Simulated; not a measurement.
**AlFH₆O₂Si₂: a short trajectory**

Aim: follow AlFH₆O₂Si₂ for 20 steps with a Nosé-Hoover thermostat (700 K) and see how far bonds stretch and how energy moves between motion and potential.

Program: an electronic-structure code, Gaussian basis. Level of theory: revPBE/6-31G*. These are calculated values, not measurements.

## Step 1: The geometry

An earlier PBE0-D4 in a triple-zeta def2 set relaxation fixed the geometry.

SMILES `[F][Al]([O][SiH3])[O][SiH3]`, 12 atoms, charge 0, spin multiplicity 1.

Atoms are counted from 1 here; the program's logs count them from 0.

Bond lengths: F1–Al2 1.638 Å, Al2–O3 1.662 Å, Al2–O5 1.662 Å, O3–Si4 1.626 Å, Si4–H7 1.486 Å, Si4–H8 1.486 Å, Si4–H9 1.486 Å, O5–Si6 1.626 Å, Si6–H10 1.486 Å, Si6–H11 1.486 Å, Si6–H12 1.486 Å. Angles: F1–Al2–O3 119.1°, F1–Al2–O5 119.1°, O3–Al2–O5 121.8°, Al2–O3–Si4 178.8°, O3–Si4–H7 109.9°, O3–Si4–H8 109.9°, O3–Si4–H9 109.7°, H7–Si4–H8 109.0°, H7–Si4–H9 109.0°, H8–Si4–H9 109.2°, Al2–O5–Si6 178.6°, O5–Si6–H10 109.9°, O5–Si6–H11 109.8°, O5–Si6–H12 109.9°, H10–Si6–H11 109.0°, H10–Si6–H12 109.0°, H11–Si6–H12 109.2°.

Geometry (Å):

```
atom    x (Å)    y (Å)    z (Å)
  F1  -2.7857   0.1613  -0.0990
 Al2  -1.1511   0.0641  -0.0412
  O3  -0.4146  -1.3854  -0.3878
 Si4   0.2741  -2.8183  -0.7284
  O5  -0.2742   1.4175   0.3622
 Si6   0.5487   2.7612   0.7633
  H7   1.7412  -2.6486  -0.8955
  H8  -0.2955  -3.3678  -1.9861
  H9   0.0198  -3.7737   0.3812
 H10   2.0017   2.5547   0.5282
 H11   0.3297   3.0742   2.1995
 H12   0.0830   3.9056  -0.0624
```

## Step 2: The run

The input, in.yaml:

```yaml
crystal:
  periodic: [false, false, false]
  atoms:
    - {symbol: F, position_ang: [-2.785674, 0.161342, -0.098992]}
    - {symbol: Al, position_ang: [-1.151150, 0.064067, -0.041189]}
    - {symbol: O, position_ang: [-0.414585, -1.385357, -0.387803]}
    - {symbol: Si, position_ang: [0.274064, -2.818277, -0.728351]}
    - {symbol: O, position_ang: [-0.274186, 1.417504, 0.362169]}
    - {symbol: Si, position_ang: [0.548688, 2.761155, 0.763339]}
    - {symbol: H, position_ang: [1.741161, -2.648565, -0.895462]}
    - {symbol: H, position_ang: [-0.295484, -3.367824, -1.986116]}
    - {symbol: H, position_ang: [0.019767, -3.773721, 0.381177]}
    - {symbol: H, position_ang: [2.001668, 2.554713, 0.528157]}
    - {symbol: H, position_ang: [0.329713, 3.074165, 2.199535]}
    - {symbol: H, position_ang: [0.083016, 3.905600, -0.062362]}
basis:
  gaussian: {orbitals: "6-31G*"}
hamiltonian: {xc: {name: revPBE}}
md: {timestep: 1 fs, n_steps: 20, ensemble: nvt_nose_hoover, temperature: 700, initial_velocities: maxwell_boltzmann, seed: 680}
```

Launch:

```bash
$ dft run in.yaml --threads 4 --pin off --events-out ev --progress --plain --max-ram 11315MiB
```

Output:

```text
Functional definition: revPBE
  name "revPBE"
  cite "Zhang & Yang, Phys. Rev. Lett. 80, 890 (1998) doi:10.1103/PhysRevLett.80.890"
  cite "Perdew, Burke & Ernzerhof, Phys. Rev. Lett. 77, 3865 (1996) doi:10.1103/PhysRevLett.77.3865"
  parameter kappa = 1.245
  parameter beta = 0.06672455060314922
  exchange = pbe_x(kappa = kappa, mu = beta*pi^2/3)
  correlation = pbe_c(beta = beta)
1282 factors; their error is unknown
mean field evaluation 1: about -29244.3948 eV, gradient 9.1e1 eV
mean field evaluation 2: about -29176.6806 eV, gradient 2.0e2 eV
mean field evaluation 4: about -29257.8036 eV, gradient 2.0e1 eV
mean field evaluation 8: about -29258.3420 eV, gradient 1.3e-1 eV
mean field evaluation 16: about -29258.3421 eV, gradient 2.7e-5 eV
mean field -29258.34208739 eV, -1075.2242396950 hartree, gradient 2.7e-5 eV, S^2 0.000000; 0 other end points of the search recorded, 0 dependent functions left out
the calculation of the forces begins
reference -29258.34215847 eV, -1075.2242423073 hartree; 36, 36 occupied and 78, 78 virtual orbitals, 1282 factors
md step     0: t =     0.00 fs  T =   700.0 K  F+E_penalty+E_count = -29258.34208739 eV  E_kin = 0.904820 eV  conserved = -29257.43726740 eV  (26 SCF iters)
these checks for a lower state are left out or cut short: starts, cluster_reference, orbital_swaps, neighbouring_geometries, increment
1282 factors; their error is unknown
mean field -29258.31206740 eV, -1075.2231364807 hartree, gradient 6.6e-5 eV, S^2 0.000000; 0 other end points of the search recorded, 0 dependent functions left out
the calculation of the forces begins
reference -29258.31213854 eV, -1075.2231390949 hartree; 36, 36 occupied and 78, 78 virtual orbitals, 1282 factors
md step     1: t =     1.00 fs  T =   677.5 K  F+E_penalty+E_count = -29258.31206740 eV  E_kin = 0.875727 eV  conserved = -29257.43634159 eV  (25 SCF iters)
these checks for a lower state are left out or cut short: starts, cluster_reference, orbital_swaps, neighbouring_geometries, increment
1282 factors; their error is unknown
mean field -29258.20350379 eV, -1075.2191468418 hartree, gradient 7.1e-5 eV, S^2 0.000000; 0 other end points of the search recorded, 0 dependent functions left out
the calculation of the forces begins
reference -29258.20357494 eV, -1075.2191494563 hartree; 36, 36 occupied and 78, 78 virtual orbitals, 1282 factors
md step     2: t =     2.00 fs  T =   596.4 K  F+E_penalty+E_count = -29258.20350379 eV  E_kin = 0.770898 eV  conserved = -29257.43261381 eV  (25 SCF iters)
these checks for a lower state are left out or cut short: starts, cluster_reference, orbital_swaps, neighbouring_geometries, increment
1282 factors; their error is unknown
mean field -29258.07285842 eV, -1075.2143457127 hartree, gradient 7.7e-5 eV, S^2 0.000000; 0 other end points of the search recorded, 0 dependent functions left out
the calculation of the forces begins
reference -29258.07292951 eV, -1075.2143483256 hartree; 36, 36 occupied and 78, 78 virtual orbitals, 1282 factors
md step     3: t =     3.00 fs  T =   498.2 K  F+E_penalty+E_count = -29258.07285842 eV  E_kin = 0.643911 eV  conserved = -29257.42898258 eV  (25 SCF iters)
these checks for a lower state are left out or cut short: starts, cluster_reference, orbital_swaps, neighbouring_geometries, increment
1282 factors; their error is unknown
mean field evaluation 32: about -29258.0657 eV, gradient 1.1e0 eV
mean field -29257.97529907 eV, -1075.2107604727 hartree, gradient 8.2e-5 eV, S^2 0.000000; 0 other end points of the search recorded, 0 dependent functions left out
the calculation of the forces begins
reference -29257.97537007 eV, -1075.2107630822 hartree; 36, 36 occupied and 78, 78 virtual orbitals, 1282 factors
md step     4: t =     4.00 fs  T =   423.6 K  F+E_penalty+E_count = -29257.97529907 eV  E_kin = 0.547537 eV  conserved = -29257.42785417 eV  (24 SCF iters)
these checks for a lower state are left out or cut short: starts, cluster_reference, orbital_swaps, neighbouring_geometries, increment
1282 factors; their error is unknown
mean field -29257.92967424 eV, -1075.2090837913 hartree, gradient 8.6e-5 eV, S^2 0.000000; 0 other end points of the search recorded, 0 dependent functions left out
the calculation of the forces begins
reference -29257.92974510 eV, -1075.2090863955 hartree; 36, 36 occupied and 78, 78 virtual orbitals, 1282 factors
md step     5: t =     5.00 fs  T =   387.7 K  F+E_penalty+E_count = -29257.92967424 eV  E_kin = 0.501205 eV  conserved = -29257.42865198 eV  (25 SCF iters)
these checks for a lower state are left out or cut short: starts, cluster_reference, orbital_swaps, neighbouring_geometries, increment
1282 factors; their error is unknown
mean field -29257.92461457 eV, -1075.2088978518 hartree, gradient 8.9e-5 eV, S^2 0.000000; 0 other end points of the search recorded, 0 dependent functions left out
the calculation of the forces begins
reference -29257.92468525 eV, -1075.2089004494 hartree; 36, 36 occupied and 78, 78 virtual orbitals, 1282 factors
md step     6: t =     6.00 fs  T =   383.2 K  F+E_penalty+E_count = -29257.92461457 eV  E_kin = 0.495262 eV  conserved = -29257.42966630 eV  (25 SCF iters)
these checks for a lower state are left out or cut short: starts, cluster_reference, orbital_swaps, neighbouring_geometries, increment
1282 factors; their error is unknown
mean field -29257.94264090 eV, -1075.2095603073 hartree, gradient 1.7e-5 eV, S^2 0.000000; 0 other end points of the search recorded, 0 dependent functions left out
the calculation of the forces begins
reference -29257.94271140 eV, -1075.2095628982 hartree; 36, 36 occupied and 78, 78 virtual orbitals, 1282 factors
md step     7: t =     7.00 fs  T =   396.7 K  F+E_penalty+E_count = -29257.94264090 eV  E_kin = 0.512720 eV  conserved = -29257.43041176 eV  (27 SCF iters)
these checks for a lower state are left out or cut short: starts, cluster_reference, orbital_swaps, neighbouring_geometries, increment
1282 factors; their error is unknown
mean field -29257.96956615 eV, -1075.2105497918 hartree, gradient 1.5e-5 eV, S^2 0.000000; 0 other end points of the search recorded, 0 dependent functions left out
the calculation of the forces begins
reference -29257.96963651 eV, -1075.2105523775 hartree; 36, 36 occupied and 78, 78 virtual orbitals, 1282 factors
md step     8: t =     8.00 fs  T =   417.1 K  F+E_penalty+E_count = -29257.96956615 eV  E_kin = 0.539142 eV  conserved = -29257.43114691 eV  (27 SCF iters)
these checks for a lower state are left out or cut short: starts, cluster_reference, orbital_swaps, neighbouring_geometries, increment
1282 factors; their error is unknown
mean field evaluation 64: about -29257.9928 eV, gradient 2.0e-5 eV
mean field -29257.99284835 eV, -1075.2114053969 hartree, gradient 1.8e-5 eV, S^2 0.000000; 0 other end points of the search recorded, 0 dependent functions left out
the calculation of the forces begins
reference -29257.99291864 eV, -1075.2114079802 hartree; 36, 36 occupied and 78, 78 virtual orbitals, 1282 factors
md step     9: t =     9.00 fs  T =   434.9 K  F+E_penalty+E_count = -29257.99284835 eV  E_kin = 0.562178 eV  conserved = -29257.43167981 eV  (27 SCF iters)
these checks for a lower state are left out or cut short: starts, cluster_reference, orbital_swaps, neighbouring_geometries, increment
1282 factors; their error is unknown
mean field -29258.00492803 eV, -1075.2118493170 hartree, gradient 1.6e-5 eV, S^2 0.000000; 0 other end points of the search recorded, 0 dependent functions left out
the calculation of the forces begins
reference -29258.00499834 eV, -1075.2118519010 hartree; 36, 36 occupied and 78, 78 virtual orbitals, 1282 factors
md step    10: t =    10.00 fs  T =   444.8 K  F+E_penalty+E_count = -29258.00492803 eV  E_kin = 0.574962 eV  conserved = -29257.43131407 eV  (27 SCF iters)
these checks for a lower state are left out or cut short: starts, cluster_reference, orbital_swaps, neighbouring_geometries, increment
1282 factors; their error is unknown
mean field -29258.01254475 eV, -1075.2121292262 hartree, gradient 1.4e-5 eV, S^2 0.000000; 0 other end points of the search recorded, 0 dependent functions left out
the calculation of the forces begins
reference -29258.01261514 eV, -1075.2121318132 hartree; 36, 36 occupied and 78, 78 virtual orbitals, 1282 factors
md step    11: t =    11.00 fs  T =   452.1 K  F+E_penalty+E_count = -29258.01254475 eV  E_kin = 0.584429 eV  conserved = -29257.42985325 eV  (27 SCF iters)
these checks for a lower state are left out or cut short: starts, cluster_reference, orbital_swaps, neighbouring_geometries, increment
1282 factors; their error is unknown
mean field -29258.03785271 eV, -1075.2130592768 hartree, gradient 1.4e-5 eV, S^2 0.000000; 0 other end points of the search recorded, 0 dependent functions left out
the calculation of the forces begins
reference -29258.03792323 eV, -1075.2130618684 hartree; 36, 36 occupied and 78, 78 virtual orbitals, 1282 factors
md step    12: t =    12.00 fs  T =   473.1 K  F+E_penalty+E_count = -29258.03785271 eV  E_kin = 0.611506 eV  conserved = -29257.42852767 eV  (27 SCF iters)
these checks for a lower state are left out or cut short: starts, cluster_reference, orbital_swaps, neighbouring_geometries, increment
1282 factors; their error is unknown
mean field -29258.09936478 eV, -1075.2153198036 hartree, gradient 1.6e-5 eV, S^2 0.000000; 0 other end points of the search recorded, 0 dependent functions left out
the calculation of the forces begins
reference -29258.09943546 eV, -1075.2153224012 hartree; 36, 36 occupied and 78, 78 virtual orbitals, 1282 factors
md step    13: t =    13.00 fs  T =   520.5 K  F+E_penalty+E_count = -29258.09936478 eV  E_kin = 0.672835 eV  conserved = -29257.42922928 eV  (27 SCF iters)
these checks for a lower state are left out or cut short: starts, cluster_reference, orbital_swaps, neighbouring_geometries, increment
1282 factors; their error is unknown
mean field evaluation 96: about -29258.2679 eV, gradient 1.5e0 eV
mean field -29258.18512983 eV, -1075.2184716111 hartree, gradient 1.9e-5 eV, S^2 0.000000; 0 other end points of the search recorded, 0 dependent functions left out
the calculation of the forces begins
reference -29258.18520073 eV, -1075.2184742165 hartree; 36, 36 occupied and 78, 78 virtual orbitals, 1282 factors
md step    14: t =    14.00 fs  T =   585.0 K  F+E_penalty+E_count = -29258.18512983 eV  E_kin = 0.756210 eV  conserved = -29257.43223311 eV  (27 SCF iters)
these checks for a lower state are left out or cut short: starts, cluster_reference, orbital_swaps, neighbouring_geometries, increment
1282 factors; their error is unknown
mean field -29258.24987735 eV, -1075.2208510386 hartree, gradient 2.1e-5 eV, S^2 0.000000; 0 other end points of the search recorded, 0 dependent functions left out
the calculation of the forces begins
reference -29258.24994850 eV, -1075.2208536532 hartree; 36, 36 occupied and 78, 78 virtual orbitals, 1282 factors
md step    15: t =    15.00 fs  T =   633.2 K  F+E_penalty+E_count = -29258.24987735 eV  E_kin = 0.818488 eV  conserved = -29257.43540537 eV  (27 SCF iters)
these checks for a lower state are left out or cut short: starts, cluster_reference, orbital_swaps, neighbouring_geometries, increment
1282 factors; their error is unknown
mean field -29258.24668696 eV, -1075.2207337939 hartree, gradient 2.2e-5 eV, S^2 0.000000; 0 other end points of the search recorded, 0 dependent functions left out
the calculation of the forces begins
reference -29258.24675837 eV, -1075.2207364180 hartree; 36, 36 occupied and 78, 78 virtual orbitals, 1282 factors
md step    16: t =    16.00 fs  T =   630.8 K  F+E_penalty+E_count = -29258.24668696 eV  E_kin = 0.815350 eV  conserved = -29257.43610048 eV  (27 SCF iters)
these checks for a lower state are left out or cut short: starts, cluster_reference, orbital_swaps, neighbouring_geometries, increment
1282 factors; their error is unknown
mean field -29258.16616732 eV, -1075.2177747518 hartree, gradient 2.4e-5 eV, S^2 0.000000; 0 other end points of the search recorded, 0 dependent functions left out
the calculation of the forces begins
reference -29258.16623895 eV, -1075.2177773841 hartree; 36, 36 occupied and 78, 78 virtual orbitals, 1282 factors
md step    17: t =    17.00 fs  T =   571.1 K  F+E_penalty+E_count = -29258.16616732 eV  E_kin = 0.738163 eV  conserved = -29257.43349611 eV  (27 SCF iters)
these checks for a lower state are left out or cut short: starts, cluster_reference, orbital_swaps, neighbouring_geometries, increment
1282 factors; their error is unknown
mean field evaluation 128: about -29258.0479 eV, gradient 1.3e-4 eV
mean field -29258.04792216 eV, -1075.2134293222 hartree, gradient 7.1e-6 eV, S^2 0.000000; 0 other end points of the search recorded, 0 dependent functions left out
the calculation of the forces begins
reference -29258.04799398 eV, -1075.2134319616 hartree; 36, 36 occupied and 78, 78 virtual orbitals, 1282 factors
md step    18: t =    18.00 fs  T =   483.1 K  F+E_penalty+E_count = -29258.04792216 eV  E_kin = 0.624462 eV  conserved = -29257.42961718 eV  (28 SCF iters)
these checks for a lower state are left out or cut short: starts, cluster_reference, orbital_swaps, neighbouring_geometries, increment
1282 factors; their error is unknown
mean field -29257.95000188 eV, -1075.2098308184 hartree, gradient 7.9e-6 eV, S^2 0.000000; 0 other end points of the search recorded, 0 dependent functions left out
the calculation of the forces begins
reference -29257.95007388 eV, -1075.2098334642 hartree; 36, 36 occupied and 78, 78 virtual orbitals, 1282 factors
1282 factors; their error is unknown
mean field -29257.95000188 eV, -1075.2098308184 hartree, gradient 7.7e-6 eV, S^2 0.000000; 1 other end points of the search recorded, 0 dependent functions left out
the calculation of the forces begins
reference -29257.95007388 eV, -1075.2098334642 hartree; 36, 36 occupied and 78, 78 virtual orbitals, 1282 factors
md step    19: t =    19.00 fs  T =   409.3 K  F+E_penalty+E_count = -29257.95000188 eV  E_kin = 0.529091 eV  conserved = -29257.42766762 eV  (28 SCF iters)
these checks for a lower state are left out or cut short: starts, cluster_reference, orbital_swaps, neighbouring_geometries, increment
1282 factors; their error is unknown
mean field evaluation 160: about -29257.9026 eV, gradient 8.3e-2 eV
mean field -29257.90266075 eV, -1075.2080910639 hartree, gradient 2.0e-5 eV, S^2 0.000000; 0 other end points of the search recorded, 0 dependent functions left out
the calculation of the forces begins
reference -29257.90273290 eV, -1075.2080937153 hartree; 36, 36 occupied and 78, 78 virtual orbitals, 1282 factors
1282 factors; their error is unknown
mean field -29257.90266075 eV, -1075.2080910639 hartree, gradient 2.0e-5 eV, S^2 0.000000; 1 other end points of the search recorded, 0 dependent functions left out
the calculation of the forces begins
reference -29257.90273290 eV, -1075.2080937153 hartree; 36, 36 occupied and 78, 78 virtual orbitals, 1282 factors
md step    20: t =    20.00 fs  T =   372.6 K  F+E_penalty+E_count = -29257.90266075 eV  E_kin = 0.481571 eV  conserved = -29257.42841454 eV  (28 SCF iters)
Total energy: -29257.90273290 eV, -1075.2080937153 hartree
Atom 0 at    -2.937981     0.108303    -0.096500 Å, force     1.082226     0.180680     0.217556 eV/Å
Atom 1 at    -1.233550     0.074977     0.003431 Å, force    -0.946470    -1.181815    -0.633958 eV/Å
Atom 2 at    -0.435971    -1.384501    -0.411488 Å, force    -0.102080    -0.630685     0.123401 eV/Å
Atom 3 at     0.323130    -2.846375    -0.734842 Å, force    -0.006380     0.164491     0.492257 eV/Å
Atom 4 at    -0.169203     1.331806     0.264680 Å, force     1.561181     3.357732     0.981085 eV/Å
Atom 5 at     0.618515     2.851523     0.780905 Å, force    -0.385800    -2.862352     1.397504 eV/Å
Atom 6 at     1.842025    -2.678231    -0.397250 Å, force    -0.876655    -0.277454    -0.246719 eV/Å
Atom 7 at     0.117647    -3.120624    -2.219508 Å, force     0.179040    -0.123413     0.373067 eV/Å
Atom 8 at    -0.271682    -4.048672     0.114709 Å, force     0.456129     0.921003    -0.628313 eV/Å
Atom 9 at     2.147217     2.735156     0.754196 Å, force    -0.589336    -0.166282    -0.159347 eV/Å
Atom 10 at     0.249556     3.181200     2.268276 Å, force     0.133719    -0.338211    -0.910616 eV/Å
Atom 11 at     0.231887     3.994792     0.017865 Å, force    -0.505575     0.956306    -1.005915 eV/Å
Dipole moment:     0.204870     0.221773     0.087313 e Å
```

Run time: 35 s. Hardware: 4 threads of Intel Xeon Platinum 8259CL at 2.50GHz, shared host; peak memory 0.54 GiB.

## Step 3: The trajectory

Step by step, with energies from the first frame:

```
time (fs)  T (K)  potential (meV)  conserved (meV)  O5–Si6 (Å)
      0.0    700              0.0             0.00       1.626
      1.0    677             30.0             0.93       1.609
      2.0    596            138.6             4.65       1.594
      3.0    498            269.2             8.28       1.581
      4.0    424            366.8             9.41       1.571
      5.0    388            412.4             8.62       1.565
      6.0    383            417.5             7.60       1.563
      7.0    397            399.4             6.85       1.565
      8.0    417            372.5             6.12       1.572
      9.0    435            349.2             5.59       1.583
     10.0    445            337.2             5.95       1.598
     11.0    452            329.5             7.41       1.616
     12.0    473            304.2             8.74       1.636
     13.0    521            242.7             8.04       1.658
     14.0    585            157.0             5.03       1.680
     15.0    633             92.2             1.86       1.702
     16.0    631             95.4             1.17       1.724
     17.0    571            175.9             3.77       1.743
     18.0    483            294.2             7.65       1.761
     19.0    409            392.1             9.60       1.776
     20.0    373            439.4             8.85       1.788
```

Positions (Å) and forces (eV/Å) at 20.0 fs:

```xyz
12

F    -2.938    0.108   -0.097    1.082    0.181    0.218
Al   -1.234    0.075    0.003   -0.946   -1.182   -0.634
O    -0.436   -1.385   -0.411   -0.102   -0.631    0.123
Si    0.323   -2.846   -0.735   -0.006    0.164    0.492
O    -0.169    1.332    0.265    1.561    3.358    0.981
Si    0.619    2.852    0.781   -0.386   -2.862    1.398
H     1.842   -2.678   -0.397   -0.877   -0.277   -0.247
H     0.118   -3.121   -2.220    0.179   -0.123    0.373
H    -0.272   -4.049    0.115    0.456    0.921   -0.628
H     2.147    2.735    0.754   -0.589   -0.166   -0.159
H     0.250    3.181    2.268    0.134   -0.338   -0.911
H     0.232    3.995    0.018   -0.506    0.956   -1.006
```

## Step 4: Summary of results

```
                              quantity                          value
                                length             20 steps of 1.0 fs
     temperature, first and last frame                     700, 373 K
              temperature, second half  mean 507 K, from 373 to 633 K
                swing of the potential                        439 meV
largest change of the conserved energy                       9.60 meV
                       range of O5–Si6               1.563 to 1.788 Å
```

From 700 K at the start the temperature swings between 373 and 700 K: with 12 atoms it has no steady value yet; energy flows between kinetic and potential parts, and any thermostat adds or takes heat. The conserved energy moves by 9.60 meV, 2.2 % of the potential's swing, so the step is short enough for this stretch. O5–Si6 swings most, by 0.22 Å; no bond breaks. A run of 20 fs gives no averages.
